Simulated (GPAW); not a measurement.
# InSe2 (P4/nmm) in GPAW: a series of runs

The runs below take InSe2 through relaxation of cell and atoms, with PBEsol+D3(BJ), PBEsol+D3(BJ)+ATM, PBEsol+D4.

Program: GPAW 26.7.0. These are calculated values, not measurements. Logs are shortened: lines on timing, memory, paths and dates and some standing lists are left out, and cuts for length are marked. The log counts tension as positive stress, the text compression.

## Step 1: Starting point

Symmetry: P4/nmm, No. 129, tetragonal system. Conventional cell: a = 3.895 Å, b = 3.895 Å, c = 9.626 Å, α = 90.00°, β = 90.00°, γ = 90.00°. In (site symmetry 4mm) has 4 Se at 2.84 Å as nearest neighbours. Se (site symmetry -4m2) has 4 Se at 2.75 Å as nearest neighbours. Se (site symmetry 4mm) is surrounded by 4 In at 2.84 Å.

The cell comes from a database or a generator and needn't be the stable form of this composition.

## Step 2: Relaxation of cell and atoms, PBEsol+D3(BJ)

run.py reads:

```python
from ase import Atoms
from ase.calculators.mixing import SumCalculator
from ase.filters import FrechetCellFilter
from ase.io import write
from ase.optimize import BFGS
from dftd3.ase import DFTD3
from gpaw import GPAW, PW, setup_paths

setup_paths.insert(0, '.')

atoms = Atoms(['In', 'In', 'Se', 'Se', 'Se', 'Se'],
              cell=[[3.894893, 0.0, 0.0],
                    [0.0, 3.894893, 0.0],
                    [0.0, 0.0, 9.626231]],
              scaled_positions=[[0.5, 0.0, 0.293532],
                                [0.0, 0.5, 0.706468],
                                [0.5, 0.5, 0.0],
                                [0.0, 0.0, 0.0],
                                [0.5, 0.0, 0.633788],
                                [0.0, 0.5, 0.366212]],
              pbc=True)

calc = GPAW(mode=PW(600),
            xc='PBEsol',
            kpts={'size': (5, 5, 2), 'gamma': True},
            occupations={'name': 'fermi-dirac', 'width': 0.05},
            nbands=42,
            convergence={'density': 1e-05, 'forces': 0.0001},
            maxiter=150,
            txt='gpaw.txt')
atoms.calc = SumCalculator([calc, DFTD3(method='pbesol', damping='d3bj')])
opt = BFGS(FrechetCellFilter(atoms), trajectory='relax.traj', logfile='-')
done = opt.run(fmax=0.02, steps=60)
calc.write('gs.gpw')
write('result.traj', atoms)
print('Converged:', done)
print('Cell:', atoms.cell.cellpar().round(4))
print('Volume:', round(atoms.get_volume(), 4))
print(atoms.get_scaled_positions().round(5))
```

Potentials or basis: PAW data sets generated in the run's folder for this functional, pw.

On the command line:

```bash
> gpaw-setup -f PBEsol In Se
> OMP_NUM_THREADS=1 python run.py
```

gpaw.txt:

```text
__  _  _
 | _ |_)|_||  |
 |__||  | ||/\| - 26.7.0

Input parameters:
  mode=PW(ecut=600.0),
  convergence={'density': 1e-05, 'forces': 0.0001},
  kpts=MonkhorstPack(size=(5, 5, 2), gamma=True),
  maxiter=150,
  nbands=42,
  occupations=Occupations(name='fermi-dirac', width=0.05),
  xc=XC(name='PBEsol')

Diagonalizing LCAO Hamiltonian
Converting LCAO to pw mode
   .---------.
  /|         |
 * |         |
 | |         |
 | |         |
 |In         |
 | |  Se     |
 | |         |
 | |         |
 |Se         |
 | |  In     |
 | |         |
 | .---------.
 |/    Se   /
 Se--------*

Atoms  # Å, Bohr magnetons
|   | symbol |        x |        y |        z |    initial magnetic moments |
|---|--------|----------|----------|----------|-----------------------------|
| 0 |     In | 1.947447 | 0.000000 | 2.825607 | ( 0.0000,  0.0000,  0.0000) |
| 1 |     In | 0.000000 | 1.947447 | 6.800624 | ( 0.0000,  0.0000,  0.0000) |
| 2 |     Se | 1.947447 | 1.947447 | 0.000000 | ( 0.0000,  0.0000,  0.0000) |
| 3 |     Se | 0.000000 | 0.000000 | 0.000000 | ( 0.0000,  0.0000,  0.0000) |
| 4 |     Se | 1.947447 | 0.000000 | 6.100990 | ( 0.0000,  0.0000,  0.0000) |
| 5 |     Se | 0.000000 | 1.947447 | 3.525241 | ( 0.0000,  0.0000,  0.0000) |

Unit cell  # Å
| periodic |        x |        y |        z |  lengths |    angles |
|----------|----------|----------|----------|----------|-----------|
|      yes | 3.894893 | 0.000000 | 0.000000 | 3.894893 | 90.000000 |
|      yes | 0.000000 | 3.894893 | 0.000000 | 3.894893 | 90.000000 |
|      yes | 0.000000 | 0.000000 | 9.626231 | 9.626231 | 90.000000 |

Number of symmetries: 8
Symmetry operations  # r_c * U_cc + t_c -> r_c
|   | kind |            matrix            |
|---|------|------------------------------|
| 0 |  E   |  1, 0, 0,  0, 1, 0,  0, 0, 1 |
| 1 |  σ   |  1, 0, 0,  0,-1, 0,  0, 0, 1 |
| 2 |  C2  |  0, 1, 0,  1, 0, 0,  0, 0,-1 |
| 3 |  S4  |  0, 1, 0, -1, 0, 0,  0, 0,-1 |
| 4 |  S4  |  0,-1, 0,  1, 0, 0,  0, 0,-1 |
| 5 |  C2  |  0,-1, 0, -1, 0, 0,  0, 0,-1 |
| 6 |  σ   | -1, 0, 0,  0, 1, 0,  0, 0, 1 |
| 7 |  C2  | -1, 0, 0,  0,-1, 0,  0, 0, 1 |
[... 188 lines left out ...]
|         30 |        10.782 |     0.000 |
|         31 |        11.076 |     0.000 |
|        ... |               |           |
|         41 |        16.025 |     0.000 |

No gap
No difference between direct/indirect transitions

Stress tensor  # eV/Ang^3
|         x |        y |         z |
|-----------|----------|-----------|
|  0.026368 | 0.000000 | -0.000000 |
|  0.000000 | 0.026368 |  0.000000 |
| -0.000000 | 0.000000 |  0.017567 |

Forces  # eV/Ang
|       x |       y |        z |
|---------|---------|----------|
| 0.00000 | 0.00000 |  0.07018 |  # In   0
| 0.00000 | 0.00000 | -0.07018 |  # In   1
| 0.00000 | 0.00000 |  0.00000 |  # Se   2
| 0.00000 | 0.00000 |  0.00000 |  # Se   3
| 0.00000 | 0.00000 | -0.08228 |  # Se   4
| 0.00000 | 0.00000 |  0.08228 |  # Se   5

Interpolating wave functions to new cell

         In

            Se

         Se

            In

              Se
       Se

Atoms  # Å, Bohr magnetons
|   | symbol |         x |        y |         z |    initial magnetic moments |
|---|--------|-----------|----------|-----------|-----------------------------|
| 0 |     In |  1.942872 | 0.000000 |  2.821396 | ( 0.0000,  0.0000,  0.0000) |
| 1 |     In | -0.000000 | 1.942872 |  6.787445 | ( 0.0000,  0.0000,  0.0000) |
| 2 |     Se |  1.942872 | 1.942872 | -0.000000 | ( 0.0000,  0.0000,  0.0000) |
| 3 |     Se |  0.000000 | 0.000000 | -0.000000 | ( 0.0000,  0.0000,  0.0000) |
| 4 |     Se |  1.942872 | 0.000000 |  6.088927 | ( 0.0000,  0.0000,  0.0000) |
| 5 |     Se |  0.000000 | 1.942872 |  3.519914 | ( 0.0000,  0.0000,  0.0000) |

Unit cell  # Å
| periodic |        x |         y |         z |  lengths |    angles |
|----------|----------|-----------|-----------|----------|-----------|
|      yes | 3.885744 |  0.000000 |  0.000000 | 3.885744 | 90.000000 |
|      yes | 0.000000 |  3.885744 | -0.000000 | 3.885744 | 90.000000 |
|      yes | 0.000000 | -0.000000 |  9.608841 | 9.608841 | 90.000000 |
[... 199 lines left out ...]
|         30 |        10.848 |     0.000 |
|         31 |        11.154 |     0.000 |
|        ... |               |           |
|         41 |        16.103 |     0.000 |

No gap
No difference between direct/indirect transitions

Stress tensor  # eV/Ang^3
|         x |        y |         z |
|-----------|----------|-----------|
|  0.023553 | 0.000000 | -0.000000 |
|  0.000000 | 0.023553 |  0.000000 |
| -0.000000 | 0.000000 |  0.016658 |

Forces  # eV/Ang
|        x |        y |        z |
|----------|----------|----------|
|  0.00000 | -0.00000 |  0.05632 |  # In   0
| -0.00000 |  0.00000 | -0.05632 |  # In   1
| -0.00000 |  0.00000 |  0.00000 |  # Se   2
|  0.00000 |  0.00000 |  0.00000 |  # Se   3
| -0.00000 |  0.00000 | -0.08738 |  # Se   4
|  0.00000 | -0.00000 |  0.08738 |  # Se   5
[... 1029 lines left out ...]
Atoms  # Å, Bohr magnetons
|   | symbol |        x |         y |         z |    initial magnetic moments |
|---|--------|----------|-----------|-----------|-----------------------------|
| 0 |     In | 1.893829 | -0.000000 |  2.661717 | ( 0.0000,  0.0000,  0.0000) |
| 1 |     In | 0.000000 |  1.893829 |  6.520617 | ( 0.0000,  0.0000,  0.0000) |
| 2 |     Se | 1.893829 |  1.893829 |  0.000000 | ( 0.0000,  0.0000,  0.0000) |
| 3 |     Se | 0.000000 | -0.000000 | -0.000000 | ( 0.0000,  0.0000,  0.0000) |
| 4 |     Se | 1.893829 | -0.000000 |  5.768865 | ( 0.0000,  0.0000,  0.0000) |
| 5 |     Se | 0.000000 |  1.893829 |  3.413470 | ( 0.0000,  0.0000,  0.0000) |

Unit cell  # Å
| periodic |        x |         y |        z |  lengths |    angles |
|----------|----------|-----------|----------|----------|-----------|
|      yes | 3.787658 | -0.000000 | 0.000000 | 3.787658 | 90.000000 |
|      yes | 0.000000 |  3.787658 | 0.000000 | 3.787658 | 90.000000 |
|      yes | 0.000000 | -0.000000 | 9.182334 | 9.182334 | 90.000000 |

Number of symmetries: 8
Symmetry operations  # r_c * U_cc + t_c -> r_c
|   | kind |            matrix            |
|---|------|------------------------------|
| 0 |  E   |  1, 0, 0,  0, 1, 0,  0, 0, 1 |
| 1 |  σ   |  1, 0, 0,  0,-1, 0,  0, 0, 1 |
| 2 |  C2  |  0, 1, 0,  1, 0, 0,  0, 0,-1 |
| 3 |  S4  |  0, 1, 0, -1, 0, 0,  0, 0,-1 |
| 4 |  S4  |  0,-1, 0,  1, 0, 0,  0, 0,-1 |
| 5 |  C2  |  0,-1, 0, -1, 0, 0,  0, 0,-1 |
| 6 |  σ   | -1, 0, 0,  0, 1, 0,  0, 0, 1 |
| 7 |  C2  | -1, 0, 0,  0,-1, 0,  0, 0, 1 |
[... 227 lines left out ...]
Atoms  # Å, Bohr magnetons
|   | symbol |        x |         y |         z |    initial magnetic moments |
|---|--------|----------|-----------|-----------|-----------------------------|
| 0 |     In | 1.890781 |  0.000000 |  2.646761 | ( 0.0000,  0.0000,  0.0000) |
| 1 |     In | 0.000000 |  1.890781 |  6.493973 | ( 0.0000,  0.0000,  0.0000) |
| 2 |     Se | 1.890781 |  1.890781 |  0.000000 | ( 0.0000,  0.0000,  0.0000) |
| 3 |     Se | 0.000000 | -0.000000 | -0.000000 | ( 0.0000,  0.0000,  0.0000) |
| 4 |     Se | 1.890781 |  0.000000 |  5.739603 | ( 0.0000,  0.0000,  0.0000) |
| 5 |     Se | 0.000000 |  1.890781 |  3.401131 | ( 0.0000,  0.0000,  0.0000) |

Unit cell  # Å
| periodic |        x |         y |        z |  lengths |    angles |
|----------|----------|-----------|----------|----------|-----------|
|      yes | 3.781561 | -0.000000 | 0.000000 | 3.781561 | 90.000000 |
|      yes | 0.000000 |  3.781561 | 0.000000 | 3.781561 | 90.000000 |
|      yes | 0.000000 |  0.000000 | 9.140734 | 9.140734 | 90.000000 |

Number of symmetries: 8
Symmetry operations  # r_c * U_cc + t_c -> r_c
|   | kind |            matrix            |
|---|------|------------------------------|
| 0 |  E   |  1, 0, 0,  0, 1, 0,  0, 0, 1 |
| 1 |  σ   |  1, 0, 0,  0,-1, 0,  0, 0, 1 |
| 2 |  C2  |  0, 1, 0,  1, 0, 0,  0, 0,-1 |
| 3 |  S4  |  0, 1, 0, -1, 0, 0,  0, 0,-1 |
| 4 |  S4  |  0,-1, 0,  1, 0, 0,  0, 0,-1 |
| 5 |  C2  |  0,-1, 0, -1, 0, 0,  0, 0,-1 |
| 6 |  σ   | -1, 0, 0,  0, 1, 0,  0, 0, 1 |
| 7 |  C2  | -1, 0, 0,  0,-1, 0,  0, 0, 1 |
[... 225 lines left out ...]
Atoms  # Å, Bohr magnetons
|   | symbol |         x |         y |         z |    initial magnetic moments |
|---|--------|-----------|-----------|-----------|-----------------------------|
| 0 |     In |  1.888519 |  0.000000 |  2.644637 | ( 0.0000,  0.0000,  0.0000) |
| 1 |     In | -0.000000 |  1.888519 |  6.481018 | ( 0.0000,  0.0000,  0.0000) |
| 2 |     Se |  1.888519 |  1.888519 |  0.000000 | ( 0.0000,  0.0000,  0.0000) |
| 3 |     Se |  0.000000 | -0.000000 | -0.000000 | ( 0.0000,  0.0000,  0.0000) |
| 4 |     Se |  1.888519 |  0.000000 |  5.732001 | ( 0.0000,  0.0000,  0.0000) |
| 5 |     Se |  0.000000 |  1.888519 |  3.393654 | ( 0.0000,  0.0000,  0.0000) |

Unit cell  # Å
| periodic |         x |        y |         z |  lengths |    angles |
|----------|-----------|----------|-----------|----------|-----------|
|      yes |  3.777038 | 0.000000 | -0.000000 | 3.777038 | 90.000000 |
|      yes | -0.000000 | 3.777038 |  0.000000 | 3.777038 | 90.000000 |
|      yes |  0.000000 | 0.000000 |  9.125654 | 9.125654 | 90.000000 |

Number of symmetries: 8
Symmetry operations  # r_c * U_cc + t_c -> r_c
|   | kind |            matrix            |
|---|------|------------------------------|
| 0 |  E   |  1, 0, 0,  0, 1, 0,  0, 0, 1 |
| 1 |  σ   |  1, 0, 0,  0,-1, 0,  0, 0, 1 |
| 2 |  C2  |  0, 1, 0,  1, 0, 0,  0, 0,-1 |
| 3 |  S4  |  0, 1, 0, -1, 0, 0,  0, 0,-1 |
| 4 |  S4  |  0,-1, 0,  1, 0, 0,  0, 0,-1 |
| 5 |  C2  |  0,-1, 0, -1, 0, 0,  0, 0,-1 |
| 6 |  σ   | -1, 0, 0,  0, 1, 0,  0, 0, 1 |
| 7 |  C2  | -1, 0, 0,  0,-1, 0,  0, 0, 1 |
[... 224 lines left out ...]
Atoms  # Å, Bohr magnetons
|   | symbol |         x |         y |         z |    initial magnetic moments |
|---|--------|-----------|-----------|-----------|-----------------------------|
| 0 |     In |  1.887369 | -0.000000 |  2.644148 | ( 0.0000,  0.0000,  0.0000) |
| 1 |     In | -0.000000 |  1.887369 |  6.467131 | ( 0.0000,  0.0000,  0.0000) |
| 2 |     Se |  1.887369 |  1.887369 |  0.000000 | ( 0.0000,  0.0000,  0.0000) |
| 3 |     Se |  0.000000 | -0.000000 | -0.000000 | ( 0.0000,  0.0000,  0.0000) |
| 4 |     Se |  1.887369 | -0.000000 |  5.726942 | ( 0.0000,  0.0000,  0.0000) |
| 5 |     Se |  0.000000 |  1.887369 |  3.384337 | ( 0.0000,  0.0000,  0.0000) |

Unit cell  # Å
| periodic |         x |         y |        z |  lengths |    angles |
|----------|-----------|-----------|----------|----------|-----------|
|      yes |  3.774738 | -0.000000 | 0.000000 | 3.774738 | 90.000000 |
|      yes | -0.000000 |  3.774738 | 0.000000 | 3.774738 | 90.000000 |
|      yes |  0.000000 | -0.000000 | 9.111279 | 9.111279 | 90.000000 |

Number of symmetries: 8
Symmetry operations  # r_c * U_cc + t_c -> r_c
|   | kind |            matrix            |
|---|------|------------------------------|
| 0 |  E   |  1, 0, 0,  0, 1, 0,  0, 0, 1 |
| 1 |  σ   |  1, 0, 0,  0,-1, 0,  0, 0, 1 |
| 2 |  C2  |  0, 1, 0,  1, 0, 0,  0, 0,-1 |
| 3 |  S4  |  0, 1, 0, -1, 0, 0,  0, 0,-1 |
| 4 |  S4  |  0,-1, 0,  1, 0, 0,  0, 0,-1 |
| 5 |  C2  |  0,-1, 0, -1, 0, 0,  0, 0,-1 |
| 6 |  σ   | -1, 0, 0,  0, 1, 0,  0, 0, 1 |
| 7 |  C2  | -1, 0, 0,  0,-1, 0,  0, 0, 1 |
[... 2480 lines left out ...]
Forces  # eV/Ang
|        x |        y |        z |
|----------|----------|----------|
|  0.00000 | -0.00000 |  0.00781 |  # In   0
| -0.00000 |  0.00000 | -0.00781 |  # In   1
| -0.00000 |  0.00000 |  0.00000 |  # Se   2
|  0.00000 | -0.00000 |  0.00000 |  # Se   3
| -0.00000 |  0.00000 | -0.00041 |  # Se   4
|  0.00000 | -0.00000 |  0.00041 |  # Se   5

# Writing to gs.gpw (mode='')
```

Run time: 5.4 min. Hardware: 1 thread of AMD EPYC 9R45 (Zen 5), shared host; peak memory 0.5 GiB.

What came out:

| Property | Result |
| --- | --- |
| Free energy | -25.3206 eV |
| Relaxed volume | 21.62 Å³/atom |
| Relaxed cell | a = 3.804 Å, b = 3.804 Å, c = 8.967 Å, α = 90.00°, β = 90.00°, γ = 90.00° |
| Space group after relaxing (to 0.05 Å) | P4/nmm (No. 129) |
| Energy gained by relaxing | 55.6 meV/atom |
| Ionic steps | 19 |
| Pressure after relaxing | 0.0 GPa |
| Largest force after relaxing | 0.007 eV/Å |
| Band gap on the k mesh | none (metal or under the smearing width) |
| Dispersion energy per atom | -0.377 eV |

Forces on the atoms (eV/Å):
```
In   0.000  0.000  0.001
In   0.000  0.000 -0.001
Se   0.000  0.000  0.000
Se   0.000  0.000  0.000
Se   0.000  0.000  0.007
Se   0.000  0.000 -0.007
```

Step by step:
```
step  energy change (eV)  largest force (eV/Å)  pressure (GPa)  volume (Å³)
   1              0.0000                0.0730           -6.00       146.03
   2             -0.0353                0.0780           -5.68       145.08
   3             -0.2719                0.1901            0.31       132.14
   4             -0.2770                0.1567           -0.23       132.93
   5             -0.2859                0.1041           -0.67       133.35
   6             -0.3042                0.0199           -1.04       133.05
   7             -0.3155                0.1087           -0.74       131.73
   8             -0.3189                0.1256           -0.26       130.71
   9             -0.3203                0.1099            0.06       130.19
  10             -0.3217                0.0824            0.28       129.82
  11             -0.3246                0.0527            0.50       129.38
  12             -0.3278                0.0480            0.48       129.22
  13             -0.3296                0.0792            0.24       129.44
  14             -0.3303                0.0786            0.04       129.68
  15             -0.3309                0.0712           -0.11       129.87
  16             -0.3318                0.0679           -0.24       130.04
  17             -0.3328                0.0479           -0.30       130.09
  18             -0.3334                0.0182           -0.19       129.92
  19             -0.3335                0.0074           -0.05       129.73
```

Final structure:
```cif
data_structure
_symmetry_space_group_name_H-M 'P 1'
_symmetry_Int_Tables_number 1
_cell_length_a 3.8037
_cell_length_b 3.8037
_cell_length_c 8.9668
_cell_angle_alpha 90.000
_cell_angle_beta 90.000
_cell_angle_gamma 90.000
_cell_volume 129.73
loop_
_atom_site_label
_atom_site_type_symbol
_atom_site_fract_x
_atom_site_fract_y
_atom_site_fract_z
_atom_site_occupancy
In1 In 0.50000 0.00000 0.29654 1
In2 In 0.00000 0.50000 0.70346 1
Se1 Se 0.50000 0.50000 0.00000 1
Se2 Se 0.00000 0.00000 0.00000 1
Se3 Se 0.50000 0.00000 0.63010 1
Se4 Se 0.00000 0.50000 0.36990 1
```

Levels at points of the mesh, in eV from the Fermi level:
| k point | band 23 | band 24 | band 25 | band 26 | band 27 | band 28 |
| --- | --- | --- | --- | --- | --- | --- |
| (0.00, 0.00, 0.00) | -1.93 | -1.93 | -0.05 | 0.69 | 2.83 | 2.83 |
| (0.00, 0.00, 0.50) | -1.82 | -0.71 | -0.06 | 0.91 | 1.85 | 2.83 |

Caveat: the real-space grid changes only in steps as the cell moves; pairwise dispersion overbinds metals, which lowers pressure and volume.

## Step 3: Relaxation of cell and atoms, PBEsol+D3(BJ)+ATM

Changes to run.py since step 2:

```diff
@@ -30,3 +30,3 @@
             txt='gpaw.txt')
-atoms.calc = SumCalculator([calc, DFTD3(method='pbesol', damping='d3bj')])
+atoms.calc = SumCalculator([calc, DFTD3(damping='d3bj', params_tweaks=dict(method='pbesol', atm=True))])
 opt = BFGS(FrechetCellFilter(atoms), trajectory='relax.traj', logfile='-')
```

Potentials or basis: PAW data sets generated in the run's folder for this functional, pw.

On the command line:

```bash
> gpaw-setup -f PBEsol In Se
> OMP_NUM_THREADS=1 python run.py
```

Wall time 5.3 min (1 thread of AMD EPYC 9R45 (Zen 5), shared host); peak memory 0.39 GiB.

It converged, with:

```
Free energy                            : -25.1676 eV
Relaxed volume                         : 21.74 Å³/atom
Relaxed cell                           : a = 3.808 Å, b = 3.808 Å, c = 8.998 Å, α = 90.00°, β = 90.00°, γ = 90.00°
Space group after relaxing (to 0.05 Å) : P4/nmm (No. 129)
Energy gained by relaxing              : 50.3 meV/atom
Ionic steps                            : 19
Pressure after relaxing                : 0.0 GPa
Largest force after relaxing           : 0.005 eV/Å
Band gap on the k mesh                 : none (metal or under the smearing width)
Dispersion energy per atom             : -0.349 eV
```

Forces on the atoms (eV/Å):
```
In   0.000  0.000  0.000
In   0.000  0.000  0.000
Se   0.000  0.000  0.000
Se   0.000  0.000  0.000
Se   0.000  0.000  0.005
Se   0.000  0.000 -0.005
```

The path:
```
step  energy change (eV)  largest force (eV/Å)  pressure (GPa)  volume (Å³)
   1              0.0000                0.0735           -5.73       146.03
   2             -0.0322                0.0782           -5.42       145.13
   3             -0.2446                0.1917            0.63       132.23
   4             -0.2515                0.1451           -0.26       133.61
   5             -0.2560                0.1196           -0.45       133.78
   6             -0.2786                0.0342           -0.87       133.32
   7             -0.2866                0.1073           -0.54       132.11
   8             -0.2887                0.1175           -0.16       131.30
   9             -0.2899                0.1037            0.09       130.85
  10             -0.2917                0.0710            0.33       130.40
  11             -0.2945                0.0525            0.51       130.00
  12             -0.2972                0.0527            0.41       129.96
  13             -0.2984                0.0734            0.16       130.25
  14             -0.2989                0.0705            0.00       130.47
  15             -0.2995                0.0671           -0.15       130.68
  16             -0.3003                0.0600           -0.28       130.85
  17             -0.3013                0.0370           -0.30       130.85
  18             -0.3017                0.0108           -0.16       130.63
  19             -0.3018                0.0046           -0.03       130.45
```

Final structure:
```xyz
6
Lattice="3.8075 0.0000 0.0000 0.0000 3.8075 0.0000 0.0000 0.0000 8.9983" Properties=species:S:1:pos:R:3 pbc="T T T"
In    1.9038    0.0000    2.6690
In    0.0000    1.9038    6.3292
Se    1.9038    1.9038    0.0000
Se    0.0000    0.0000    0.0000
Se    1.9038    0.0000    5.6697
Se    0.0000    1.9038    3.3285
```

Levels at points of the mesh, in eV from the Fermi level:
| k point | band 23 | band 24 | band 25 | band 26 | band 27 | band 28 |
| --- | --- | --- | --- | --- | --- | --- |
| (0.00, 0.00, 0.00) | -1.93 | -1.93 | -0.04 | 0.69 | 2.83 | 2.83 |
| (0.00, 0.00, 0.50) | -1.82 | -0.74 | -0.05 | 0.89 | 1.83 | 2.83 |

Caveat: the real-space grid changes only in steps as the cell moves; pairwise dispersion overbinds metals, which lowers pressure and volume.

[end of part 1 of 2]
